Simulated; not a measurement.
# HfTi3N4: properties of a relaxed candidate, part 3 of 3

The task, for HfTi3N4: see whether it has a gap, which orbitals make up the states near it and how charge is shared, tighten the relaxation and compute its phonons.

DFT PBE, scalar-relativistic, plane waves, PAW. The steps go on from the part before.

### 4 Force constants and dispersion

input.yaml

```yaml
crystal:
  lattice:
    - [3.0756288804, 0.0, 0.0]
    - [0.0, 3.0756288804, 0.0]
    - [0.0, 0.0, 8.6763609892]
  atoms:
    - { symbol: Hf, position: [0.0, 0.0, 0.5] }
    - { symbol: Ti, position: [0.0, 0.0, 0.0] }
    - { symbol: Ti, position: [0.5, 0.5, 0.2362375899] }
    - { symbol: Ti, position: [0.5, 0.5, 0.7637624101] }
    - { symbol: "N", position: [0.0, 0.0, 0.2442166063] }
    - { symbol: "N", position: [0.5, 0.5, 0.5] }
    - { symbol: "N", position: [0.0, 0.0, 0.7557833937] }
    - { symbol: "N", position: [0.5, 0.5, 0.0] }
basis:
  ecutwfc: 420
kpoints:
  mp_grid: { grid: [12, 12, 6] }
hamiltonian:
  xc: pbe
scf:
  occupations: { method: fermi_dirac, width: 0.15 }
output:
  eigenvalues: true
phonons:
  method: dfpt
  eigenvectors: true
  qmesh: [2, 2, 1]
  temperatures: { t_max: 1000, t_step: 100 }
  qpath:
    path:
      - [[0.0, 0.0, 0.0], [0.0, 0.5, 0.0], [0.5, 0.5, 0.0], [0.0, 0.0, 0.0], [0.0, 0.0, 0.5], [0.0, 0.5, 0.5], [0.5, 0.5, 0.5], [0.0, 0.0, 0.5]]
      - [[0.0, 0.5, 0.0], [0.0, 0.5, 0.5]]
      - [[0.5, 0.5, 0.0], [0.5, 0.5, 0.5]]
    npoints: 8
```

Started as:

```console
$ dft run input.yaml --threads 1 --pin off --max-ram 2560MiB --backend cpu --events-out ev --progress --plain --runs-dir out
```

The log of the run:

```text
Warning: RAYON_NUM_THREADS=1 ignored (pool sized by the plan → 1); use --threads N
band count auto-derived: 51 (N_el = 82.0; filled up to band 41; 50 by the electrons, moments and atoms)
Engine: dft, x86_64-unknown-linux-gnu
Pseudopotentials: kind: paw
Pseudopotential: Hf, paw, valence charge 26, recommended cutoff 420 eV (normal), Hf.paw
Pseudopotential: Ti, paw, valence charge 12, recommended cutoff 420 eV (normal), Ti.paw
Pseudopotential: N, paw, valence charge 5, recommended cutoff 420 eV (normal), N.paw
Functional definition: PBE
  parameter kappa = 0.804
  parameter beta = 0.06672455060314922
  exchange = pbe_x(kappa = kappa, mu = beta*pi^2/3)
  correlation = pbe_c(beta = beta)
Crystal: 8 atoms, lattice volume = 82.074 Å³
Basis set: ecut = 420 eV, 1629 PW (Γ), exchange–correlation on 48×48×120 points (8 copies of the dense FFT grid, shifted against one another)
Bands: 51, of which v1, the nominal top of the filled ones, is band 41 counted from 1 (40 counted from 0)
Symmetry: 16 space group operations
k-points: 112 of 864
Non-local potential: Hf, projectors of the file, l = 0: 3, l = 1: 2, l = 2: 2, l = 3: 3
Non-local potential: Ti, projectors of the file, l = 0: 3, l = 1: 2, l = 2: 3, l = 3: 1
Non-local potential: N, projectors of the file, l = 0: 2, l = 1: 2, l = 2: 1
PAW form: soft (Blöchl's): semilocal exchange-correlation on the pseudo side does not see the compensation charge
PAW one-centre angular grid: Hf, 590 points (default); XC on 64 Gauss nodes
PAW one-centre angular grid: Ti, 590 points (default); XC on 64 Gauss nodes
PAW one-centre angular grid: N, 110 points (default); XC on 64 Gauss nodes
Initial density: superposition of atomic densities (neutral atoms: chi_scale 0, normalization atom), corrected by the library's trained network
Initial wavefunctions: pseudopotential atomic-orbital guess
Functional: x = pbe(κ = 0.804, μ = 0.2195149727645171), c = pbe(β = 0.06672455060314922)
SCF iter   1: F=—  HF=-24769.945906 eV  |F-HF|=—  |Δ(HF+E_count)|=         —  Δρ=4.13e-3  dr2=3.91e-2  ethr=1.77e-3  ⟨swp⟩=5.4  Hψ=41272  notcnv=0  defer=38
automatic band count: the SCF goes on with 61 bands, as 51 were too few: they end inside the smearing window of the response
preconditioner: auto → Kerker (q_TF=auto, 2.728 Å⁻¹)  [metal: Δε(μ)=0.017 eV  Ē_g=20.019 eV  σ=0.150 eV  W_gap=0.03  n_scr=26 (ndim 8)  ℏωp=35.3 eV  f_vac=0.000  D(μ)=3.33/eV (n_scr^D=26)]
SCF iter   2: F=—  HF=-24769.944258 eV  |F-HF|=—  |Δ(HF+E_count)|=   1.65e-3  Δρ=2.35e-3  dr2=1.60e-2  ethr=4.77e-5  ⟨swp⟩=1.1  Hψ=7966  notcnv=0  defer=27
SCF iter   3: F=—  HF=-24769.943200 eV  |F-HF|=—  |Δ(HF+E_count)|=   1.06e-3  Δρ=3.28e-4  dr2=5.88e-4  ethr=1.95e-5  ⟨swp⟩=1.0  Hψ=6687  notcnv=0  defer=27
SCF iter   4: F=—  HF=-24769.943156 eV  |F-HF|=—  |Δ(HF+E_count)|=   4.34e-5  Δρ=1.52e-4  dr2=6.91e-5  ethr=7.17e-7  ⟨swp⟩=1.0  Hψ=6690  notcnv=0  defer=27
SCF iter   5: F=—  HF=-24769.943154 eV  |F-HF|=—  |Δ(HF+E_count)|=   2.97e-6  Δρ=9.21e-5  dr2=1.17e-5  ethr=8.42e-8  ⟨swp⟩=2.1  Hψ=10739  notcnv=0  defer=27
SCF iter   6: F=—  HF=-24769.943136 eV  |F-HF|=—  |Δ(HF+E_count)|=   1.75e-5  Δρ=4.30e-5  dr2=3.91e-6  ethr=1.42e-8  ⟨swp⟩=2.2  Hψ=11129  notcnv=0  defer=27
SCF iter   7: F=—  HF=-24769.943140 eV  |F-HF|=—  |Δ(HF+E_count)|=   3.90e-6  Δρ=1.02e-5  dr2=2.17e-7  ethr=4.77e-9  ⟨swp⟩=1.9  Hψ=6967  notcnv=0  defer=27
SCF iter   8: F=—  HF=-24769.943140 eV  |F-HF|=—  |Δ(HF+E_count)|=   3.31e-8  Δρ=2.55e-6  dr2=7.06e-9  ethr=2.64e-10  ⟨swp⟩=2.0  Hψ=8559  notcnv=0  defer=27
SCF iter   9: F=—  HF=-24769.943140 eV  |F-HF|=—  |Δ(HF+E_count)|=   2.96e-9  Δρ=5.75e-7  dr2=4.16e-10  ethr=8.61e-12  ⟨swp⟩=2.0  Hψ=11305  notcnv=0  defer=27
SCF iter  10: F=—  HF=-24769.943140 eV  |F-HF|=—  |Δ(HF+E_count)|=  1.13e-10  Δρ=1.66e-7  dr2=5.83e-11  ethr=1.00e-12  ⟨swp⟩=2.0  Hψ=7471  notcnv=0  defer=27
SCF iter  11: F=-24769.943140 eV  HF=-24769.943140 eV  |F-HF|=0.00e0  |Δ(HF+E_count)|=  1.46e-11  Δρ=5.58e-8  dr2=5.49e-12  ethr=1.00e-12  ⟨swp⟩=8.5  Hψ=26791  notcnv=0
SCF 1 converged in 11 iterations: F = -24769.943140 eV  dr2 = 5.49e-12
phonons: the bands overlap, so this run is a metal and interpolates without the dipole-dipole term. If the crystal is really an insulator or semiconductor, its LO-TO splitting is missing
NSCF: frozen V_eff on 112 k-points
NSCF: frozen V_eff on 196 k-points
DFPT response loops at q = (0, 0, 0) (fractional): preconditioner auto → Kerker (q_TF=auto, 2.728 Å⁻¹) (partly filled bands, converged f_vac=0.000); β = 1.00, the filter's whole step (`scf.mixing.beta` (0.50) is not read by the response loops under this deck's `scf.mixing.preconditioner`; to damp them name `kerker` or `kerker_dos`, under which they read `scf.mixing.beta`, and type it under 1.00, their step now; both keys bind the ground state too); Broyden in place of MSR1
the response loops of the zone centre start from zero, take more passes and end by a threshold: the memory limit or budget leaves too little room for the subspace of the ground state's own states beside the solves, or none could be made (phonons.method)
```

Run time: 51 min. Hardware: 1 thread of Intel Xeon at 2.50GHz (Skylake/Cascade Lake), shared host.

Time ran out before the run ended; nothing from it is used below.

### 5 Phonons at the zone centre

input.yaml, as its differences from that of step 4:

```diff
@@ -27,9 +27 @@
   eigenvectors: true
-  qmesh: [2, 2, 1]
-  temperatures: { t_max: 1000, t_step: 100 }
-  qpath:
-    path:
-      - [[0.0, 0.0, 0.0], [0.0, 0.5, 0.0], [0.5, 0.5, 0.0], [0.0, 0.0, 0.0], [0.0, 0.0, 0.5], [0.0, 0.5, 0.5], [0.5, 0.5, 0.5], [0.0, 0.0, 0.5]]
-      - [[0.0, 0.5, 0.0], [0.0, 0.5, 0.5]]
-      - [[0.5, 0.5, 0.0], [0.5, 0.5, 0.5]]
-    npoints: 8
```

Started as:

```console
$ dft run input.yaml --threads 1 --pin off --max-ram 2560MiB --backend cpu --events-out ev --progress --plain --runs-dir out
```

The log of the run:

```text
Warning: RAYON_NUM_THREADS=1 ignored (pool sized by the plan → 1); use --threads N
band count auto-derived: 51 (N_el = 82.0; filled up to band 41; 50 by the electrons, moments and atoms)
zone centre: on kpoints.mp_grid the ground state, and the responses unless they are solved on pairs of k-points, stand on 196 of the mesh's 864 k-points, reduced under 4 symmetry operations, with k and −k counted as one. Each operation leaves every solved displacement unchanged or reverses it
[... 10 set-up lines as earlier in the session ...]
Crystal: 8 atoms, lattice volume = 82.074 Å³
Basis set: ecut = 420 eV, 1629 PW (Γ), exchange–correlation on 48×48×120 points (8 copies of the dense FFT grid, shifted against one another)
Bands: 51, of which v1, the nominal top of the filled ones, is band 41 counted from 1 (40 counted from 0)
[... 1 set-up line as earlier in the session ...]
k-points: 196 of 864 (irreducible under 4 space group operations, time reversal used)
[... 10 set-up lines as earlier in the session ...]
SCF iter   1: F=—  HF=-24769.945900 eV  |F-HF|=—  |Δ(HF+E_count)|=         —  Δρ=4.13e-3  dr2=3.91e-2  ethr=1.77e-3  ⟨swp⟩=5.4  Hψ=72422  notcnv=0  defer=62
automatic band count: the SCF goes on with 61 bands, as 51 were too few: they end inside the smearing window of the response
preconditioner: auto → Kerker (q_TF=auto, 2.728 Å⁻¹)  [metal: Δε(μ)=0.017 eV  Ē_g=20.019 eV  σ=0.150 eV  W_gap=0.03  n_scr=26 (ndim 8)  ℏωp=35.3 eV  f_vac=0.000  D(μ)=3.33/eV (n_scr^D=26)]
SCF iter   2: F=—  HF=-24769.944258 eV  |F-HF|=—  |Δ(HF+E_count)|=   1.64e-3  Δρ=2.35e-3  dr2=1.60e-2  ethr=4.76e-5  ⟨swp⟩=1.1  Hψ=13938  notcnv=0  defer=43
SCF iter   3: F=—  HF=-24769.943199 eV  |F-HF|=—  |Δ(HF+E_count)|=   1.06e-3  Δρ=3.28e-4  dr2=5.82e-4  ethr=1.95e-5  ⟨swp⟩=1.0  Hψ=11689  notcnv=0  defer=43
SCF iter   4: F=—  HF=-24769.943157 eV  |F-HF|=—  |Δ(HF+E_count)|=   4.18e-5  Δρ=1.53e-4  dr2=7.01e-5  ethr=7.09e-7  ⟨swp⟩=1.1  Hψ=11746  notcnv=0  defer=43
SCF iter   5: F=—  HF=-24769.943152 eV  |F-HF|=—  |Δ(HF+E_count)|=   4.81e-6  Δρ=9.36e-5  dr2=1.24e-5  ethr=8.55e-8  ⟨swp⟩=2.0  Hψ=18604  notcnv=0  defer=43
SCF iter   6: F=—  HF=-24769.943143 eV  |F-HF|=—  |Δ(HF+E_count)|=   9.46e-6  Δρ=4.35e-5  dr2=3.96e-6  ethr=1.51e-8  ⟨swp⟩=2.1  Hψ=19299  notcnv=0  defer=43
SCF iter   7: F=—  HF=-24769.943140 eV  |F-HF|=—  |Δ(HF+E_count)|=   2.60e-6  Δρ=1.00e-5  dr2=2.05e-7  ethr=4.83e-9  ⟨swp⟩=1.9  Hψ=12169  notcnv=0  defer=43
SCF iter   8: F=—  HF=-24769.943140 eV  |F-HF|=—  |Δ(HF+E_count)|=   3.25e-8  Δρ=2.55e-6  dr2=6.99e-9  ethr=2.50e-10  ⟨swp⟩=2.0  Hψ=14938  notcnv=0  defer=43
SCF iter   9: F=—  HF=-24769.943140 eV  |F-HF|=—  |Δ(HF+E_count)|=   3.56e-9  Δρ=5.81e-7  dr2=4.15e-10  ethr=8.53e-12  ⟨swp⟩=2.0  Hψ=19748  notcnv=0  defer=43
SCF iter  10: F=—  HF=-24769.943140 eV  |F-HF|=—  |Δ(HF+E_count)|=  1.24e-10  Δρ=1.66e-7  dr2=5.86e-11  ethr=1.00e-12  ⟨swp⟩=2.0  Hψ=13061  notcnv=0  defer=43
SCF iter  11: F=-24769.943140 eV  HF=-24769.943140 eV  |F-HF|=0.00e0  |Δ(HF+E_count)|=  1.46e-11  Δρ=5.75e-8  dr2=5.87e-12  ethr=1.00e-12  ⟨swp⟩=8.5  Hψ=46876  notcnv=0
SCF 1 converged in 11 iterations: F = -24769.943140 eV  dr2 = 5.87e-12
DFPT response loops at Γ: preconditioner auto → Kerker (q_TF=auto, 2.728 Å⁻¹) (partly filled bands, converged f_vac=0.000); β = 1.00, the filter's whole step (`scf.mixing.beta` (0.50) is not read by the response loops under this deck's `scf.mixing.preconditioner`; to damp them name `kerker` or `kerker_dos`, under which they read `scf.mixing.beta`, and type it under 1.00, their step now; both keys bind the ground state too); Broyden in place of MSR1
the run's response loops start from zero, take more passes and end by a threshold: the memory limit or budget leaves too little room for the subspace of the ground state's own states beside the solves, or none could be made (phonons.method)
```

Wall time 17 min (1 thread of Intel Xeon at 2.50GHz (Skylake/Cascade Lake), shared host).

Time ran out before the run ended; nothing from it is used below.

### 6 Results

This closing draws on all 3 parts.

| quantity | value |
| --- | --- |
| gap | none (metal) |
| states at the Fermi level | 3.80 per eV per cell |
| Bader charges | Hf +2.08, Ti +1.71, N -1.86 to -1.76 e |

It comes out metallic. Of the projected weight within 0.25 eV of the Fermi level, the largest part is Ti 3d (75 %). Bader charges reach 2.1 e, so charge transfer in this metal is strong. Spin-orbit coupling is left out, which matters for the bands of Hf.
